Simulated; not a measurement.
# LuPb2: stress in a strained cell, part 2 of 2

LuPb2 is deformed so: equal xx and yy strain of -2 %. What stress and forces result, by LAPW, PAW and all-electron datasets made for the crystal?

DFT PBEsol; a database cell (COD). «Crystal datasets» are all-electron PAW datasets made for this crystal. The steps go on from the part before.

### 5 Datasets made for this crystal

Contents of input.yaml:

```yaml
crystal:
  lattice:
    - [-1.815989, 1.815989, 6.56]
    - [1.815989, -1.815989, 6.56]
    - [1.815989, 1.815989, -6.56]
  atoms:
    - { symbol: Lu, position: [0.0, 0.0, 0.0] }
    - { symbol: Pb, position: [0.333, 0.333, 0.0] }
    - { symbol: Pb, position: [0.667, 0.667, 0.0] }
kpoints:
  mp_grid: { grid: [12, 12, 12] }
scf:
  occupations: { method: fermi_dirac, width: 0.05 }
hamiltonian:
  xc: pbesol
  pseudopotentials: { kind: all_electron, datasets: crystal }
output:
  forces: true
  stress: true
  eigenvalues: true
  efg: { contact_densities: true }
```

Command:

```
dft run input.yaml --threads 1 --pin off --max-ram 4096MiB --backend cpu --events-out ev --progress --plain --runs-dir out
```

What it wrote:

```text
basis.fft_grid_basis auto: the FFT boxes are laid along the combinations [[1, 0, 1], [0, 1, 1], [0, 0, 1]] of the cell's own vectors, 3.632, 3.632 and 7.045 Å long. The dense box has 24×24×45 points. Along the cell's own vectors, as sized, it would have 45×45×45, 3.52 times as many. Of the 16 symmetry operations that the crystal satisfies within crystal.symmetry.tolerance (time reversal apart; of a slab, those that keep its plane) the dense box along the cell's own vectors carries 16, and the one as laid loses 12 of those. basis.fft_grid_basis: typed keeps the cell's own vectors: state it where this run's energies or levels are differenced outside the engine with another run's, or held beside a run that keeps those vectors.
hamiltonian.pseudopotentials.datasets: crystal makes datasets for this crystal and solves the spheres of its atoms anew in each pass: cutoff 340.0 eV, the density's 1360.0 eV; for an error of 0.50 meV an atom under PBE, 1.5 meV for the cell; an energy difference from a run of another recipe may be off by several times the error for the cell, under r2SCAN by more, where some 0.1 meV an atom stays at smaller errors; Lu in spheres of 1.376 Å, 25 of its electrons in bands; Pb in spheres of 1.376 Å, 14 of its electrons in bands
Lu, Pb: output.efg is read without spin–orbit coupling, which moves field gradients at and beside such atoms by some per cent and up to a factor of two; PAW files take it under magnetization.noncollinear and magnetization.spin_orbit
Engine: dft
Pseudopotentials: kind: all_electron
Pseudopotential: Lu, paw, valence charge 25, recommended cutoff 340 eV (normal), Koelling and Harmon's equation, gaussian nucleus
Pseudopotential: Pb, paw, valence charge 14, recommended cutoff 340 eV (normal), Koelling and Harmon's equation, gaussian nucleus
Functional definition: PBEsol
  exchange = pbesol_x
  correlation = pbesol_c
Crystal: 3 atoms, lattice volume = 86.535 Å³
Basis set: ecut = 340 eV, 1247 PW (Γ), FFT grids on a1+a3, a2+a3, a3, exchange–correlation on 48×48×90 points (8 copies of the dense FFT grid, shifted against one another)
Bands: 32, of which v1, the nominal top of the filled ones, is band 27 counted from 1 (26 counted from 0)
Symmetry: 16 space group operations
Space group: I4/mmm (ITA 139), of the structure as read, at distance tolerance 4.4e-5 Å
k-points: 163 of 1728
Non-local potential: Lu, projectors of the file, l = 0: 2, l = 1: 2, l = 2: 1, l = 3: 2
Non-local potential: Pb, projectors of the file, l = 0: 1, l = 1: 1, l = 2: 2
PAW form: soft (Blöchl's): semilocal exchange-correlation on the pseudo side does not see the compensation charge
PAW one-centre angular grid: Lu, 590 points (default); XC on its mesh's 1827 points in the sphere
PAW one-centre angular grid: Pb, 590 points (default); XC on its mesh's 1809 points in the sphere
Initial density: superposition of atomic densities (neutral atoms: chi_scale 0, normalization atom)
Initial wavefunctions: pseudopotential atomic-orbital guess
Functional: x = pbesol(κ = 0.804, μ = 0.12345679012345678), c = pbesol(β = 0.046)
iter 1 solved again at ethr=8.42e-4 eV; its pass at ethr=1.00e-1 eV (dr2=4.46e-1 eV) is discarded
SCF iter   1: F=—  HF=-1531952.968054 eV  |F-HF|=—  |Δ(HF+E_count)|=         —  Δρ=1.78e-2  dr2=4.28e-1  ethr=8.42e-4  ⟨swp⟩=4.0  Hψ=26067  notcnv=0
preconditioner: auto → Kerker (q_TF=auto, 2.514 Å⁻¹)  [metal: Δε(μ)=0.010 eV  Ē_g=14.187 eV  σ=0.050 eV  W_gap=0.05  n_scr=24 (ndim 8)  ℏωp=28.5 eV  f_vac=0.000  D(μ)=2.57/eV (n_scr^D=20)]
SCF iter   2: F=—  HF=-1531952.872103 eV  |F-HF|=—  |Δ(HF+E_count)|=   9.60e-2  Δρ=1.18e-2  dr2=1.95e-1  ethr=8.07e-4  ⟨swp⟩=3.2  Hψ=10853  notcnv=0  defer=4
iter 3 solved again at ethr=2.67e-5 eV; its pass at ethr=3.68e-4 eV (dr2=1.42e-2 eV) is discarded
SCF iter   3: F=—  HF=-1531952.806232 eV  |F-HF|=—  |Δ(HF+E_count)|=   6.59e-2  Δρ=3.00e-3  dr2=1.39e-2  ethr=2.67e-5  ⟨swp⟩=2.6  Hψ=24033  notcnv=0  defer=14
SCF iter   4: F=—  HF=-1531952.800679 eV  |F-HF|=—  |Δ(HF+E_count)|=   5.55e-3  Δρ=2.64e-3  dr2=9.38e-3  ethr=2.63e-5  ⟨swp⟩=3.1  Hψ=12465  notcnv=0
SCF iter   5: F=—  HF=-1531952.802773 eV  |F-HF|=—  |Δ(HF+E_count)|=   2.09e-3  Δρ=8.93e-4  dr2=1.17e-3  ethr=1.77e-5  ⟨swp⟩=2.5  Hψ=9800  notcnv=0  defer=7
SCF iter   6: F=—  HF=-1531952.802679 eV  |F-HF|=—  |Δ(HF+E_count)|=   9.38e-5  Δρ=3.54e-4  dr2=2.07e-4  ethr=2.20e-6  ⟨swp⟩=3.0  Hψ=11953  notcnv=0  defer=1
SCF iter   7: F=—  HF=-1531952.802603 eV  |F-HF|=—  |Δ(HF+E_count)|=   7.61e-5  Δρ=9.38e-5  dr2=1.35e-5  ethr=3.90e-7  ⟨swp⟩=3.0  Hψ=11866  notcnv=0  defer=2
SCF iter   8: F=—  HF=-1531952.802527 eV  |F-HF|=—  |Δ(HF+E_count)|=   7.64e-5  Δρ=3.62e-5  dr2=1.95e-6  ethr=2.55e-8  ⟨swp⟩=3.3  Hψ=10674  notcnv=0  defer=2
SCF iter   9: F=—  HF=-1531952.802526 eV  |F-HF|=—  |Δ(HF+E_count)|=   8.34e-7  Δρ=1.10e-5  dr2=1.75e-7  ethr=3.67e-9  ⟨swp⟩=3.4  Hψ=10688  notcnv=0  defer=1
SCF iter  10: F=-1531952.802526 eV  HF=-1531952.802526 eV  |F-HF|=4.00e-8  |Δ(HF+E_count)|=   7.36e-8  Δρ=5.30e-6  dr2=5.97e-8  ethr=3.31e-10  ⟨swp⟩=3.7  Hψ=12478  notcnv=0
SCF 1 converged in 10 iterations: F = -1531952.802526 eV  dr2 = 5.97e-8
  Residual-converged pass: ⟨swp⟩=4.1  Hψ=11111  notcnv=0  max |occ|·‖R‖ = 6.4e-6 eV (tolerance 6.5e-6 eV)  dr2=5.89e-8  dr2_onsite=1.27e-8  max |Δocc| = 1.5e-8
SCF converged after 10 iterations
Free energy (F): -1531952.802526 eV
Harris-Foulkes:  -1531952.802526 eV  (|F-HF|=4.00e-8)
Internal energy: -1531952.781524 eV  (E = F + TS)
E sigma→0 (E₀):  -1531952.792025 eV
Entropy (-TS):   -0.021002 eV (-7.001 meV/atom)
Past the cutoff: the bands carry plane waves up to 1.75 times it, of which those up to 1.5 times it add -0.000403 eV an atom, each by itself; the spheres take 0.000190 eV an atom off the energy for waves past 1.75 times it
By the cutoff:   a pressure is off by up to 0.005 GPa (1.2 times the spheres' own share and the shells' term, over an atom's volume, and 0.004 GPa: a bound that held against runs at twice the plane waves)
Past the cutoffs: a stress includes 0.0019 GPa for waves and charges beyond them, in addition to the slope of what the spheres take
In the spheres:  the bands' charges fall short by 1.5e-6 e at most (sound up to 1e-3)
Fermi energy:    16.068009 eV
--- Per-component energies (eV) ---
  The terms above E_closure are by the made datasets' own strengths, without shells solved beside the bands.
--- Forces (eV/Å), atoms counted from 1 ---
  atom   1  Lu     0.00000000     0.00000000     0.00000000
  atom   2  Pb     0.00000000     0.00000000     0.39233883
  atom   3  Pb     0.00000000     0.00000000    -0.39233883
  max |Σ_I F_I| component: 1.67e-16 eV/Å
--- Stress (GPa, compression-positive) ---
       -1.553118       0.000000       0.000000
        0.000000      -1.553118       0.000000
        0.000000      -0.000000      -2.918075
  P = ⅓ Tr σ = -2.0081 GPa (-20.081 kbar)
--- PAW observables at the nuclei: V_zz in 10²¹ V/m², potentials from the cell's mean, atoms counted from 1 ---
  atom   1  Lu V_zz =    +9.790772   η = 0.0000   by run symmetry: allowed
            electrostatic potential = -13866.981994 V   contact ρ = 6952961.886371 e/Å³
  atom   2  Pb V_zz =    -8.204903   η = 0.0000   by run symmetry: allowed
            electrostatic potential = -17479.625896 V   contact ρ = 16500113.250317 e/Å³
  atom   3  Pb V_zz =    -8.204903   η = 0.0000   by run symmetry: allowed
            electrostatic potential = -17479.625896 V   contact ρ = 16500113.250317 e/Å³
--- Band table (eV; the first three rows and the last of 163) ---
  k-point 0: bands = ["-40.8165", "-11.5567", "-11.3604", "-11.3604", "-0.8627", "-0.7717", "-0.7392", "-0.7392", "-0.7224", "-0.6686", "-0.6119", "-0.5353", "-0.5247", "-0.5247", "4.8469", "8.0817", "10.4150", "10.4234", "10.4263", "10.4263", "10.4409", "10.4583", "10.4583", "11.4611", "16.0910", "17.0197", "17.0197", "17.7067", "18.8124", "20.2967"]
  k-point 1: bands = ["-40.8159", "-11.5544", "-11.3707", "-11.3699", "-0.8435", "-0.7584", "-0.7433", "-0.7340", "-0.7102", "-0.6837", "-0.6095", "-0.5397", "-0.5390", "-0.5237", "5.0150", "8.1472", "10.4157", "10.4250", "10.4251", "10.4258", "10.4398", "10.4565", "10.4577", "11.6878", "16.1049", "16.5304", "16.5442", "17.6531", "18.5835", "18.7215"]
  k-point 2: bands = ["-40.8142", "-11.5479", "-11.3983", "-11.3959", "-0.8044", "-0.7400", "-0.7383", "-0.7265", "-0.7095", "-0.6764", "-0.6091", "-0.5695", "-0.5471", "-0.5208", "5.5116", "8.3351", "10.4172", "10.4227", "10.4239", "10.4301", "10.4389", "10.4526", "10.4567", "12.3284", "15.4920", "15.5934", "16.1104", "16.5469", "18.2545", "18.5282"]
  k-point 162: bands = ["-40.8165", "-11.5570", "-11.3604", "-11.3604", "-0.8642", "-0.7901", "-0.7392", "-0.7392", "-0.7208", "-0.6680", "-0.5921", "-0.5359", "-0.5250", "-0.5250", "5.1780", "7.0486", "10.3982", "10.4234", "10.4259", "10.4259", "10.4409", "10.4577", "10.4577", "14.3119", "14.9536", "16.0897", "17.6568", "17.8874", "17.8874", "18.1297"]
```

Run time: 70 s. Hardware: 1 thread of Intel Xeon Platinum 8375C at 2.90GHz (Ice Lake), shared host; peak memory 1.5 GiB.

In short: pressure -2.01 GPa; no gap; largest force 0.392 eV/Å; Vzz Lu1 9.79 (η = 0.00), Pb2 -8.20 (η = 0.00) (10²¹ V/m²).

### 6 Side by side

Stress (GPa, compression positive):

| method | xx | yy | zz | yz | xz | xy |
| --- | --- | --- | --- | --- | --- | --- |
| LAPW | -1.55 | -1.55 | -2.92 | 0.00 | 0.00 | 0.00 |
| PAW | -1.56 | -1.56 | -2.92 | 0.00 | 0.00 | 0.00 |
| crystal datasets | -1.55 | -1.55 | -2.92 | 0.00 | 0.00 | 0.00 |

Forces (eV/Å):

| atom | LAPW x | LAPW y | LAPW z | PAW x | PAW y | PAW z | crystal datasets x | crystal datasets y | crystal datasets z |
| --- | --- | --- | --- | --- | --- | --- | --- | --- | --- |
| Lu1 | 0.000 | 0.000 | 0.000 | 0.000 | 0.000 | 0.000 | 0.000 | 0.000 | 0.000 |
| Pb2 | 0.000 | 0.000 | 0.392 | 0.000 | 0.000 | 0.392 | 0.000 | 0.000 | 0.392 |
| Pb3 | 0.000 | 0.000 | -0.392 | 0.000 | 0.000 | -0.392 | 0.000 | 0.000 | -0.392 |

```
          method  pressure (GPa)  largest force (eV/Å)  Vzz Lu1 (10²¹ V/m²)  Vzz Pb2 (10²¹ V/m²)  SCF cycles, all passes
            LAPW           -2.01                 0.392                    –                    –                      11
             PAW           -2.01                 0.392                 9.33                -8.14                       7
crystal datasets           -2.01                 0.392                 9.79                -8.20                      10
```

### 7 Outcome

The summary covers parts 1 to 2.

```
                                 quantity                                              value
                                 pressure  LAPW -2.01, PAW -2.01, crystal datasets -2.01 GPa
largest shear or deviatoric stress (LAPW)                                           0.91 GPa
```

In words: The largest part of the stress beyond the pressure is 0.91 GPa in size, in the zz component; the atoms are carried along and not relaxed. No run of the undeformed cell stands beside it, so the pressure holds what the given cell had before the change. PAW: stress within 0.01 GPa of LAPW, forces within 1 meV/Å. Crystal datasets: stress within 0.01 GPa of LAPW, forces within 1 meV/Å. Spin-orbit coupling is left out, though the cell holds Pb; in elements this heavy it can shift bands and gaps by tenths of an eV.
